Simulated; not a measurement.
**Al2O3: how settings move the results**

Aim, for Al2O3: relax the cell with several choices of k mesh.

Program: an electronic-structure code. Level of theory: DFT LDA, scalar-relativistic, plane waves, PAW. These are calculated values, not measurements.

1 further run of the same task is left out (set aside as unsound or not needed). Runs told in other sessions of the task aren't counted.

## 1. The structure to begin with

It takes space group R3m (No. 160, trigonal). Conventional cell: a = 3.002 Å, b = 3.002 Å, c = 17.300 Å, α = 90.00°, β = 90.00°, γ = 120.00°. Al (site symmetry 3m) is surrounded by 6 O at 1.96 to 1.98 Å. Around Al (site symmetry 3m) lie 5 O at 1.73 to 1.96 Å. O (site symmetry 3m) has 3 Al at 1.73 Å in its first shell of neighbours. O (site symmetry 3m) is surrounded by 4 Al at 1.92 to 1.98 Å. Around O (site symmetry 3m) lie 4 Al at 1.96 Å.

As a file:

```cif
data_structure
_symmetry_space_group_name_H-M 'P 1'
_symmetry_Int_Tables_number 1
_cell_length_a 6.0215
_cell_length_b 6.0215
_cell_length_c 6.0215
_cell_angle_alpha 28.866
_cell_angle_beta 28.866
_cell_angle_gamma 28.866
_cell_volume 45.00
loop_
_atom_site_label
_atom_site_type_symbol
_atom_site_fract_x
_atom_site_fract_y
_atom_site_fract_z
_atom_site_occupancy
Al1 Al 0.80706 0.80706 0.80706 1
Al2 Al 0.30674 0.30674 0.30674 1
O1 O 0.97183 0.97183 0.97183 1
O2 O 0.41788 0.41788 0.41788 1
O3 O 0.19349 0.19349 0.19349 1
```

Source of the structure: the Materials Project (structure only). It is taken as it stands there.

## 2. The base input

The input, input.yaml:

```yaml
crystal:
  lattice:
    - [1.500843248, 0.8665122532, 5.76671378]
    - [-1.500843248, 0.8665122532, 5.76671378]
    - [0.0, -1.7330245065, 5.76671378]
  atoms:
    - { symbol: Al, position: [0.80706128, 0.80706128, 0.80706128] }
    - { symbol: Al, position: [0.30673961, 0.30673961, 0.30673961] }
    - { symbol: O, position: [0.97182741, 0.97182741, 0.97182741] }
    - { symbol: O, position: [0.41787587, 0.41787587, 0.41787587] }
    - { symbol: O, position: [0.19349481, 0.19349481, 0.19349481] }
basis:
  ecutwfc: 420
kpoints:
  mp_grid: { grid: [12, 12, 12] }
hamiltonian:
  xc: lda
scf:
  occupations: { method: gaussian, width: 0.02 }
output:
  forces: true
  stress: true
  eigenvalues: true
  populations: true
  write_density: true
  write_potential: true
  elf: true
  volumetric_format: npy
```

Its results, from an earlier run: -539.8681 eV/atom at zero smearing, pressure -3.91 GPa, largest force 0.019 eV/Å, gap on the mesh 4.22 eV, in 6 SCF cycles and 40 s.

## 3. Relaxing with k mesh 1×1×1

input.yaml: that of step 2 with these lines changed.

```diff
@@ -14,3 +14,3 @@
 kpoints:
-  mp_grid: { grid: [12, 12, 12] }
+  mp_grid: { grid: [1, 1, 1] }
 hamiltonian:
@@ -23,6 +23,6 @@
   eigenvalues: true
-  populations: true
-  write_density: true
-  write_potential: true
-  elf: true
-  volumetric_format: npy
+relax:
+  adjacent_minimum: "off"
+  f_tol: 0.01
+  max_steps: 60
+  cell: { stress_tol: 0.05 }
```

Run with:

```bash
> dft run input.yaml --threads 1 --pin off --max-ram 2560MiB --backend cpu --events-out ev --progress --plain --runs-dir out
```

What it wrote:

```text
Warning: RAYON_NUM_THREADS=1 ignored (pool sized by the plan → 1); use --threads N
basis.fft_grid_basis auto: the FFT boxes are laid along the combinations [[1, 0, -1], [0, 1, -1], [0, 0, 1]] of the cell's own vectors, 3.002, 3.002 and 6.021 Å long. The dense box has 24×24×45 points. Along the cell's own vectors, as sized, it would have 45×45×45, 3.52 times as many. Of the 6 symmetry operations that the crystal satisfies within crystal.symmetry.tolerance (time reversal apart; of a slab, those that keep its plane) the dense box along the cell's own vectors carries 6, and the one as laid loses 4 of those. basis.fft_grid_basis: typed keeps the cell's own vectors: state it where this run's energies or levels are differenced outside the engine with another run's, or held beside a run that keeps those vectors.
Engine: dft, x86_64-unknown-linux-gnu
Pseudopotentials: kind: paw
Pseudopotential: Al, paw, valence charge 3, recommended cutoff 420 eV (normal), Al.paw
Pseudopotential: O, paw, valence charge 6, recommended cutoff 420 eV (normal), O.paw
Functional definition: SPW92
  exchange = slater_x
  correlation = pw_c
Crystal: 5 atoms, lattice volume = 44.998 Å³
Basis set: ecut = 420 eV, 841 PW (Γ), FFT grids on a1−a3, a2−a3, a3
Bands: 17, of which v1, the nominal top of the filled ones, is band 12 counted from 1 (11 counted from 0)
Symmetry: 6 space group operations
Space group: R3m (ITA 160), of the structure as read, at distance tolerance 3.6e-5 Å
k-points: 1
Non-local potential: Al, projectors of the file, l = 0: 2, l = 1: 2, l = 2: 1
Non-local potential: O, projectors of the file, l = 0: 2, l = 1: 2, l = 2: 1
PAW form: soft (Blöchl's): semilocal exchange-correlation on the pseudo side does not see the compensation charge
PAW frozen core: Al, regenerated for the run's functional, and the local potential with it (the file was generated under x = pbe(κ = 0.804, μ = 0.2195149727645171), c = pbe(β = 0.06672455060314922))
PAW frozen core: O, regenerated for the run's functional, and the local potential with it (the file was generated under x = pbe(κ = 0.804, μ = 0.2195149727645171), c = pbe(β = 0.06672455060314922))
PAW one-centre angular grid: Al, 110 points (default); XC on 64 Gauss nodes
PAW one-centre angular grid: O, 110 points (default); XC on 64 Gauss nodes
Initial density: superposition of atomic densities (neutral atoms: chi_scale 0, normalization atom), corrected by the library's trained network
Initial wavefunctions: pseudopotential atomic-orbital guess
Functional: x = slater, c = lda
SCF iter   1: F=—  HF=-2686.422888 eV  |F-HF|=—  |Δ(HF+E_count)|=         —  Δρ=8.79e-2  dr2=2.41e0  ethr=1.77e-3  ⟨swp⟩=6.0  Hψ=94  notcnv=0
preconditioner: auto → none  [insulator: Δε(μ)=4.059 eV  Ē_g=15.079 eV  σ=0.020 eV  W_gap=1.00  n_scr=10 (ndim 8)  ℏωp=27.1 eV  f_vac=0.000  D(μ)=0.00/eV (n_scr^D=0)  ε∞_Penn≈4.2]
SCF iter   2: F=—  HF=-2685.686378 eV  |F-HF|=—  |Δ(HF+E_count)|=   7.37e-1  Δρ=4.17e-2  dr2=3.23e-1  ethr=1.77e-3  ⟨swp⟩=3.0  Hψ=42  notcnv=0  defer=1
SCF iter   3: F=—  HF=-2685.617765 eV  |F-HF|=—  |Δ(HF+E_count)|=   6.86e-2  Δρ=1.66e-2  dr2=4.69e-2  ethr=1.35e-3  ⟨swp⟩=2.0  Hψ=28  notcnv=0  defer=1
SCF iter   4: F=—  HF=-2685.624524 eV  |F-HF|=—  |Δ(HF+E_count)|=   6.76e-3  Δρ=9.44e-3  dr2=3.19e-2  ethr=1.96e-4  ⟨swp⟩=2.0  Hψ=36  notcnv=0  defer=1
SCF iter   5: F=—  HF=-2685.616257 eV  |F-HF|=—  |Δ(HF+E_count)|=   8.27e-3  Δρ=7.80e-4  dr2=1.76e-4  ethr=1.33e-4  ⟨swp⟩=2.0  Hψ=28  notcnv=0  defer=1
SCF iter   6: F=—  HF=-2685.616280 eV  |F-HF|=—  |Δ(HF+E_count)|=   2.38e-5  Δρ=3.13e-4  dr2=3.44e-5  ethr=7.34e-7  ⟨swp⟩=3.0  Hψ=41  notcnv=0  defer=1
SCF iter   7: F=—  HF=-2685.616265 eV  |F-HF|=—  |Δ(HF+E_count)|=   1.58e-5  Δρ=9.17e-5  dr2=2.70e-6  ethr=1.43e-7  ⟨swp⟩=2.0  Hψ=25  notcnv=0  defer=1
SCF iter   8: F=-2685.616264 eV  HF=-2685.616264 eV  |F-HF|=8.87e-9  |Δ(HF+E_count)|=   4.23e-7  Δρ=2.32e-5  dr2=9.12e-8  ethr=4.17e-10  ⟨swp⟩=8.0  Hψ=81  notcnv=0
SCF 1 converged in 8 iterations: F = -2685.616264 eV  dr2 = 9.12e-8
relax step   1: F+E_penalty+E_count = -2685.61626422 eV  Δ(F+E_penalty+E_count) = +0.000e0 eV  max|allowed force component| = 1.960e0 eV/Å  Δτ_max = 0.0000 Å  P = +26.817 GPa  Ω = 44.998 Å³  (8 SCF iters, dr2 threshold 1.00e-7 eV, accepted)
Crystal: 5 atoms, lattice volume = 46.516 Å³
Basis set: ecut = 420 eV, 889 PW (Γ), FFT grids on a1−a3, a2−a3, a3
Initial density: handed on by an earlier stage of this run
Initial wavefunctions: those handed on with the density
iter 1 solved again at ethr=1.84e-3 eV; its pass at ethr=3.10e-3 eV (dr2=4.42e-1 eV) is discarded
SCF iter   1: F=—  HF=-2687.322194 eV  |F-HF|=—  |Δ(HF+E_count)|=         —  Δρ=3.89e-2  dr2=4.42e-1  ethr=1.84e-3  ⟨swp⟩=1.0  Hψ=115  notcnv=0
preconditioner: auto → none  [insulator: Δε(μ)=2.722 eV  Ē_g=13.510 eV  σ=0.020 eV  W_gap=1.00  n_scr=16 (ndim 8)  ℏωp=26.7 eV  f_vac=0.025  D(μ)=0.00/eV (n_scr^D=0)  ε∞_Penn≈4.9]
SCF iter   2: F=—  HF=-2687.176968 eV  |F-HF|=—  |Δ(HF+E_count)|=   1.45e-1  Δρ=1.43e-2  dr2=3.40e-2  ethr=1.84e-3  ⟨swp⟩=2.0  Hψ=31  notcnv=0
SCF iter   3: F=—  HF=-2687.169352 eV  |F-HF|=—  |Δ(HF+E_count)|=   7.62e-3  Δρ=5.65e-3  dr2=4.46e-3  ethr=1.42e-4  ⟨swp⟩=3.0  Hψ=39  notcnv=0  defer=1
SCF iter   4: F=—  HF=-2687.169484 eV  |F-HF|=—  |Δ(HF+E_count)|=   1.32e-4  Δρ=2.91e-3  dr2=1.47e-3  ethr=1.86e-5  ⟨swp⟩=2.0  Hψ=28  notcnv=0  defer=1
SCF iter   5: F=—  HF=-2687.169245 eV  |F-HF|=—  |Δ(HF+E_count)|=   2.39e-4  Δρ=8.11e-4  dr2=1.24e-4  ethr=6.14e-6  ⟨swp⟩=2.0  Hψ=24  notcnv=0  defer=1
SCF iter   6: F=—  HF=-2687.169232 eV  |F-HF|=—  |Δ(HF+E_count)|=   1.33e-5  Δρ=2.03e-4  dr2=1.17e-5  ethr=5.18e-7  ⟨swp⟩=2.0  Hψ=25  notcnv=0  defer=1
SCF iter   7: F=-2687.169231 eV  HF=-2687.169231 eV  |F-HF|=5.49e-9  |Δ(HF+E_count)|=   8.86e-7  Δρ=4.61e-5  dr2=3.58e-7  ethr=2.08e-9  ⟨swp⟩=6.0  Hψ=83  notcnv=0
SCF 2 converged in 7 iterations: F = -2687.169231 eV  dr2 = 3.58e-7
relax step   2: F+E_penalty+E_count = -2687.16923087 eV  Δ(F+E_penalty+E_count) = -1.553e0 eV  max|allowed force component| = 1.801e0 eV/Å  Δτ_max = 0.0963 Å  P = +11.375 GPa  Ω = 46.516 Å³  energy of the carried Pulay correction = -1.445e-2 eV  (7 SCF iters, dr2 threshold 5.00e-7 eV, accepted)
Crystal: 5 atoms, lattice volume = 46.699 Å³
Basis set: ecut = 420 eV, 923 PW (Γ), FFT grids on a1−a3, a2−a3, a3
iter 1 solved again at ethr=1.21e-3 eV; its pass at ethr=3.10e-3 eV (dr2=2.91e-1 eV) is discarded
SCF iter   1: F=—  HF=-2688.461862 eV  |F-HF|=—  |Δ(HF+E_count)|=         —  Δρ=2.92e-2  dr2=2.91e-1  ethr=1.21e-3  ⟨swp⟩=1.0  Hψ=109  notcnv=0
preconditioner: auto → none  [insulator: Δε(μ)=2.463 eV  Ē_g=13.284 eV  σ=0.020 eV  W_gap=1.00  n_scr=16 (ndim 8)  ℏωp=26.6 eV  f_vac=0.013  D(μ)=0.00/eV (n_scr^D=0)  ε∞_Penn≈5.0]
SCF iter   2: F=—  HF=-2688.367000 eV  |F-HF|=—  |Δ(HF+E_count)|=   9.49e-2  Δρ=1.08e-2  dr2=2.36e-2  ethr=1.21e-3  ⟨swp⟩=2.0  Hψ=31  notcnv=0
SCF iter   3: F=—  HF=-2688.361873 eV  |F-HF|=—  |Δ(HF+E_count)|=   5.13e-3  Δρ=4.29e-3  dr2=2.99e-3  ethr=9.83e-5  ⟨swp⟩=3.0  Hψ=39  notcnv=0  defer=1
SCF iter   4: F=—  HF=-2688.361762 eV  |F-HF|=—  |Δ(HF+E_count)|=   1.11e-4  Δρ=1.51e-3  dr2=3.58e-4  ethr=1.25e-5  ⟨swp⟩=3.0  Hψ=31  notcnv=0  defer=1
SCF iter   5: F=—  HF=-2688.361797 eV  |F-HF|=—  |Δ(HF+E_count)|=   3.52e-5  Δρ=2.85e-4  dr2=1.56e-5  ethr=1.49e-6  ⟨swp⟩=2.0  Hψ=28  notcnv=0  defer=1
SCF iter   6: F=—  HF=-2688.361798 eV  |F-HF|=—  |Δ(HF+E_count)|=   1.14e-6  Δρ=5.90e-5  dr2=6.56e-7  ethr=6.51e-8  ⟨swp⟩=2.0  Hψ=24  notcnv=0  defer=1
SCF iter   7: F=-2688.361798 eV  HF=-2688.361798 eV  |F-HF|=1.02e-8  |Δ(HF+E_count)|=   5.08e-8  Δρ=8.75e-6  dr2=2.06e-8  ethr=2.08e-9  ⟨swp⟩=7.0  Hψ=73  notcnv=0
SCF 3 converged in 7 iterations: F = -2688.361798 eV  dr2 = 2.06e-8
relax step   3: F+E_penalty+E_count = -2688.36179787 eV  Δ(F+E_penalty+E_count) = -1.193e0 eV  max|allowed force component| = 1.880e0 eV/Å  Δτ_max = 0.0939 Å  P = +3.243 GPa  Ω = 46.699 Å³  energy of the carried Pulay correction = -1.616e-2 eV  (7 SCF iters, dr2 threshold 5.00e-7 eV, accepted)
[... from here on, the SCF cycles and remarks between the steps are left out ...]
relax step   4: F+E_penalty+E_count = -2689.51524977 eV  Δ(F+E_penalty+E_count) = -1.153e0 eV  max|allowed force component| = 2.236e0 eV/Å  Δτ_max = 0.0922 Å  P = -2.930 GPa  Ω = 46.318 Å³  energy of the carried Pulay correction = -1.259e-2 eV  (7 SCF iters, dr2 threshold 5.00e-7 eV, accepted)
relax step   5: F+E_penalty+E_count = -2690.60022762 eV  Δ(F+E_penalty+E_count) = -1.085e0 eV  max|allowed force component| = 2.810e0 eV/Å  Δτ_max = 0.0900 Å  P = -6.464 GPa  Ω = 45.463 Å³  energy of the carried Pulay correction = -4.482e-3 eV  (7 SCF iters, dr2 threshold 5.00e-7 eV, accepted)
relax step   6: F+E_penalty+E_count = -2691.46127802 eV  Δ(F+E_penalty+E_count) = -8.611e-1 eV  max|allowed force component| = 2.201e0 eV/Å  Δτ_max = 0.0877 Å  P = -4.490 GPa  Ω = 44.066 Å³  energy of the carried Pulay correction = +9.110e-3 eV  (8 SCF iters, dr2 threshold 5.00e-7 eV, accepted)
relax step   7: F+E_penalty+E_count = -2691.71090046 eV  Δ(F+E_penalty+E_count) = -2.496e-1 eV  max|allowed force component| = 1.045e0 eV/Å  Δτ_max = 0.1919 Å  P = -8.272 GPa  Ω = 42.880 Å³  energy of the carried Pulay correction = +2.098e-2 eV  (8 SCF iters, dr2 threshold 5.00e-7 eV, accepted)
relax step   8: F+E_penalty+E_count = -2691.16753434 eV  Δ(F+E_penalty+E_count) = +5.434e-1 eV  max|allowed force component| = 5.757e0 eV/Å  Δτ_max = 0.1550 Å  P = +39.296 GPa  Ω = 39.151 Å³  energy of the carried Pulay correction = +6.052e-2 eV  (6 SCF iters, dr2 threshold 5.00e-7 eV, rejected (line search))
relax step   9: F+E_penalty+E_count = -2691.79174644 eV  Δ(F+E_penalty+E_count) = -8.085e-2 eV  max|allowed force component| = 6.311e-1 eV/Å  Δτ_max = 0.0857 Å  P = +1.788 GPa  Ω = 42.333 Å³  energy of the carried Pulay correction = +2.657e-2 eV  (10 SCF iters, accepted)
relax step  10: F+E_penalty+E_count = -2691.80892487 eV  Δ(F+E_penalty+E_count) = -1.718e-2 eV  max|allowed force component| = 4.347e-2 eV/Å  Δτ_max = 0.0169 Å  P = +0.171 GPa  Ω = 42.493 Å³  energy of the carried Pulay correction = +2.493e-2 eV  (6 SCF iters, dr2 threshold 5.00e-7 eV, accepted)
relax step  11: F+E_penalty+E_count = -2691.80862187 eV  Δ(F+E_penalty+E_count) = +3.030e-4 eV  max|allowed force component| = 3.180e-2 eV/Å  Δτ_max = 0.0034 Å  P = +0.047 GPa  Ω = 42.524 Å³  energy of the carried Pulay correction = +2.461e-2 eV  (6 SCF iters, dr2 threshold 1.29e-7 eV, accepted)
relax step  12: F+E_penalty+E_count = -2691.80862411 eV  Δ(F+E_penalty+E_count) = -2.241e-6 eV  max|allowed force component| = 4.639e-3 eV/Å  Δτ_max = 0.0017 Å  P = +0.008 GPa  Ω = 42.530 Å³  energy of the carried Pulay correction = +2.455e-2 eV  (6 SCF iters, dr2 threshold 6.32e-8 eV, accepted)
relax step  13: F+E_penalty+E_count = -2692.29403252 eV  Δ(F+E_penalty+E_count) = -4.854e-1 eV  max|allowed force component| = 4.738e-2 eV/Å  Δτ_max = 0.0000 Å  P = +10.645 GPa  Ω = 42.530 Å³  stress off target by 1.65e1 GPa  SCF on the basis re-selected at this cell (its energy is not comparable with the rows above)  (9 SCF iters)
relax step  14: F+E_penalty+E_count = -2692.39155757 eV  Δ(F+E_penalty+E_count) = -9.753e-2 eV  max|allowed force component| = 2.830e-1 eV/Å  Δτ_max = 0.0070 Å  P = +2.270 GPa  Ω = 43.956 Å³  energy of the carried Pulay correction = -1.254e-2 eV  (7 SCF iters, dr2 threshold 5.00e-7 eV, accepted)
relax step  15: F+E_penalty+E_count = -2692.38380659 eV  Δ(F+E_penalty+E_count) = +7.751e-3 eV  max|allowed force component| = 1.521e-1 eV/Å  Δτ_max = 0.0074 Å  P = -2.215 GPa  Ω = 44.815 Å³  energy of the carried Pulay correction = -1.947e-2 eV  (6 SCF iters, dr2 threshold 5.00e-7 eV, rejected (line search))
relax step  16: F+E_penalty+E_count = -2692.39419420 eV  Δ(F+E_penalty+E_count) = -2.637e-3 eV  max|allowed force component| = 2.175e-2 eV/Å  Δτ_max = 0.0160 Å  P = +0.007 GPa  Ω = 44.283 Å³  energy of the carried Pulay correction = -1.534e-2 eV  (9 SCF iters, accepted)
relax step  17: F+E_penalty+E_count = -2692.39417142 eV  Δ(F+E_penalty+E_count) = +2.277e-5 eV  max|allowed force component| = 1.973e-3 eV/Å  Δτ_max = 0.0010 Å  P = +0.008 GPa  Ω = 44.289 Å³  energy of the carried Pulay correction = -1.538e-2 eV  (4 SCF iters, dr2 threshold 2.96e-8 eV, accepted)
relax step  18: F+E_penalty+E_count = -2692.41570838 eV  Δ(F+E_penalty+E_count) = -2.154e-2 eV  max|allowed force component| = 4.435e-3 eV/Å  Δτ_max = 0.0000 Å  P = +0.617 GPa  Ω = 44.289 Å³  stress off target by 7.84e-1 GPa  SCF on the basis re-selected at this cell (its energy is not comparable with the rows above)  (8 SCF iters)
relax step  19: F+E_penalty+E_count = -2692.41519999 eV  Δ(F+E_penalty+E_count) = +5.084e-4 eV  max|allowed force component| = 1.656e-3 eV/Å  Δτ_max = 0.0007 Å  P = +0.043 GPa  Ω = 44.414 Å³  energy of the carried Pulay correction = -8.141e-4 eV  (5 SCF iters, dr2 threshold 5.00e-7 eV, accepted)
relax step  20: F+E_penalty+E_count = -2692.41519998 eV  Δ(F+E_penalty+E_count) = +7.032e-9 eV  max|allowed force component| = 1.549e-3 eV/Å  Δτ_max = 0.0000 Å  P = +0.053 GPa  Ω = 44.414 Å³  stress off target by 6.20e-2 GPa  SCF on the basis re-selected at this cell (its energy is not comparable with the rows above)  (5 SCF iters)
relax step  21: F+E_penalty+E_count = -2692.41512596 eV  Δ(F+E_penalty+E_count) = +7.402e-5 eV  max|allowed force component| = 1.888e-3 eV/Å  Δτ_max = 0.0002 Å  P = -0.001 GPa  Ω = 44.425 Å³  energy of the carried Pulay correction = -7.597e-5 eV  (5 SCF iters, dr2 threshold 9.60e-9 eV, accepted)
iter 1 solved again at ethr=4.73e-8 eV; its pass at ethr=3.10e-3 eV (dr2=1.13e-5 eV) is discarded
SCF iter   1: F=—  HF=-2692.415128 eV  |F-HF|=—  |Δ(HF+E_count)|=         —  Δρ=1.04e-6  dr2=2.58e-10  ethr=4.73e-8  ⟨swp⟩=3.0  Hψ=155  notcnv=0
eigensolver tolerance schedule: the retry pair's looser diagonalisation over-reported the residual by 43966.67 of it (diagonalisation noise at 2.03 of the residual, at the tolerance the schedule requests for it); recorded, not acted on — ethr = c·dr2/N_el stays at c = 1.0e-1
SCF iter   2: F=—  HF=-2692.415126 eV  |F-HF|=—  |Δ(HF+E_count)|=   1.69e-6  Δρ=5.75e-7  dr2=8.36e-11  ethr=1.07e-12  ⟨swp⟩=3.0  Hψ=41  notcnv=0
SCF iter   3: F=-2692.415126 eV  HF=-2692.415126 eV  |F-HF|=1.91e-11  |Δ(HF+E_count)|=  1.36e-12  Δρ=2.99e-7  dr2=2.76e-11  ethr=1.00e-12  ⟨swp⟩=5.0  Hψ=77  notcnv=0
SCF 22 converged in 3 iterations: F = -2692.415126 eV  dr2 = 2.76e-11
relax step  22: F+E_penalty+E_count = -2692.41512596 eV  Δ(F+E_penalty+E_count) = -6.912e-11 eV  max|allowed force component| = 1.882e-3 eV/Å  Δτ_max = 0.0000 Å  P = -0.001 GPa  Ω = 44.425 Å³  stress off target by 4.25e-3 GPa  SCF on the basis re-selected at this cell (its energy is not comparable with the rows above)  (3 SCF iters)
basis re-selected at this cell: Δ(F+E_penalty+E_count) = -6.912e-11 eV, ΔP = +0.000 GPa vs the last step (what re-selecting the basis moved, of the pressure what is left beyond the Pulay correction that the steps carried, after the strain that the cell walked since its last selection, with what the two solves' SCF thresholds leave and, on support functions, any second-order correction that the steps lacked; it is no measure of the basis error at this ecutwfc). This SCF's stress stands 4.25e-3 GPa from its target on what of the cell is left free (relax.cell.stress_tol is 5.00e-2 GPa) and its largest allowed force component is 1.88e-3 eV/Å (relax.f_tol is 1.00e-2 eV/Å): within both
SCF converged after 3 iterations
Free energy (F): -2692.415126 eV
Harris-Foulkes:  -2692.415126 eV  (|F-HF|=1.91e-11)
Internal energy: -2692.415126 eV  (E = F + TS)
E sigma→0 (E₀):  -2692.415126 eV
Fermi energy:    8.461712 eV
--- Per-component energies (eV) ---
  E_band       = 40.959711
  E_kinetic    = 591.919020
  E_local      = -1095.845618  (includes V_loc(G=0)·N_el)
  E_nonlocal   = 167.678919
  E_hartree    = 421.481798
  E_xc         = -301.594308
  E_vxc        = -345.586535  (∫ρ·V_xc dr)
  E_paw        = -1329.536600  (= ΣΔE_a)
  E_vpaw       = -120.177360  (= ΣTr[D̂ρ^β])
  E_aug_tail   = 0.007658  (compensation charges beyond the density's cutoff)
  E_ewald      = -1146.928193
  E_core_change = 0.402198  (= ΣΔE_core)
  E_smearing   = -0.000000  (= −TS)
  E_closure    = -0.000000  (closes the sum)
  Σ components = -2692.415126   (vs F -2692.415126, Δ=0.00e0)
--- Forces (eV/Å), atoms counted from 1 ---
  atom   1  Al    -0.00000000    -0.00000000     0.00188002
  atom   2  Al     0.00000000     0.00000000    -0.00051664
  atom   3  O     -0.00000000    -0.00000000     0.00088449
  atom   4  O      0.00000000     0.00000000    -0.00145761
  atom   5  O      0.00000000     0.00000000    -0.00079811
  max |Σ_I F_I| component: 7.86e-6 eV/Å
--- Stress (GPa, compression-positive) ---
        0.001108      -0.000000       0.000000
       -0.000000       0.001108       0.000000
        0.000000       0.000000      -0.004254
  P = ⅓ Tr σ = -0.0007 GPa (-0.007 kbar)
--- Band table (eV) ---
  k-point 0: bands = ["-11.4853", "-8.5489", "-6.7601", "2.7084", "4.2625", "4.2625", "4.7105", "4.7105", "5.0127", "6.8740", "7.3665", "7.3665", "9.5568", "15.5238", "16.4545", "16.4545", "19.4710"]
--- Relaxed structure (18 steps of the walk, 16 accepted, 4 SCFs on fresh bases) ---
  F+E_penalty+E_count = -2692.41512596 eV   max|allowed force component| = 1.882e-3 eV/Å   (the final SCF, on the basis selected at the relaxed cell)
  cell:  # Å, volume = 44.4255 Å³
    - [1.7677025767831964, 1.0205835585411114, 4.104149683720409]
    - [-1.7677025767831964, 1.0205835585411114, 4.104149683720409]
    - [-2.28071347457807e-17, -2.041167117117807, 4.104149683711559]
  atoms:
    - { symbol: Al, position: [0.8164313108663453, 0.8164313108663453, 0.8164313108663453] }
    - { symbol: Al, position: [0.30815582818354864, 0.30815582818354864, 0.30815582818354864] }
    - { symbol: O, position: [0.9548193174971208, 0.9548193174971208, 0.9548193174971208] }
    - { symbol: O, position: [0.4504439055808755, 0.4504439055808755, 0.45044390558087544] }
    - { symbol: O, position: [0.16714861787211005, 0.16714861787211005, 0.16714861787211005] }
```

It took 16 s on 1 thread of Intel Xeon at 2.50GHz (Skylake/Cascade Lake), shared host; peak memory 0.29 GiB.

Step by step:

| step | E - E(step 1) (eV/cell) | largest force component (eV/Å) | pressure (GPa) | volume (Å³) |
| --- | --- | --- | --- | --- |
| 1 | 0.0000 | 1.9604 | 26.82 | 45.00 |
| 2 | -1.5530 | 1.8008 | 11.37 | 46.52 |
| 3 | -2.7455 | 1.8798 | 3.24 | 46.70 |
| 4 | -3.8990 | 2.2364 | -2.93 | 46.32 |
| 5 | -4.9840 | 2.8097 | -6.46 | 45.46 |
| 6 | -5.8450 | 2.2011 | -4.49 | 44.07 |
| 7 | -6.0946 | 1.0453 | -8.27 | 42.88 |
| 8 | -5.5513 | 5.7566 | 39.30 | 39.15 |
| 9 | -6.1755 | 0.6311 | 1.79 | 42.33 |
| 10 | -6.1927 | 0.0435 | 0.17 | 42.49 |
| 11 | -6.1924 | 0.0318 | 0.05 | 42.52 |
| 12 | -6.1924 | 0.0046 | 0.01 | 42.53 |
| 13 | -6.6778 | 0.0474 | 10.64 | 42.53 |
| 14 | -6.7753 | 0.2830 | 2.27 | 43.96 |
| 15 | -6.7675 | 0.1521 | -2.22 | 44.81 |
| 16 | -6.7779 | 0.0217 | 0.01 | 44.28 |
| 17 | -6.7779 | 0.0020 | 0.01 | 44.29 |
| 18 | -6.7994 | 0.0044 | 0.62 | 44.29 |
| 19 | -6.7989 | 0.0017 | 0.04 | 44.41 |
| 20 | -6.7989 | 0.0015 | 0.05 | 44.41 |
| 21 | -6.7989 | 0.0019 | 0.00 | 44.43 |
| 22 | -6.7989 | 0.0019 | 0.00 | 44.43 |

Step 1 is the start. Steps 13, 18, 20, 22 each repeat the geometry before them on a plane-wave basis chosen anew, so the energy can jump there without any move. Steps 8, 15 were tried and not accepted.

Lengths and angles in the start's conventional setting:

|  | before | after | change |
| --- | --- | --- | --- |
| a (Å) | 3.002 | 3.535 | +17.8 % |
| b (Å) | 3.002 | 3.535 | +17.8 % |
| c (Å) | 17.300 | 12.312 | -28.8 % |
| volume (Å³/atom) | 9.00 | 8.89 | -1.3 % |
| shortest distance (Å) | 1.733 | 1.704 | -1.7 % |
| space group (0.01 Å) | R3m | R3m | same |

The run keeps the 6 symmetry operations of the start, so it could not have lowered the symmetry.

This run gives -538.4830 eV/atom at zero smearing, volume 8.89 Å³/atom and a gap of 2.19 eV on the mesh.

(Continued in part 2 of 4.)
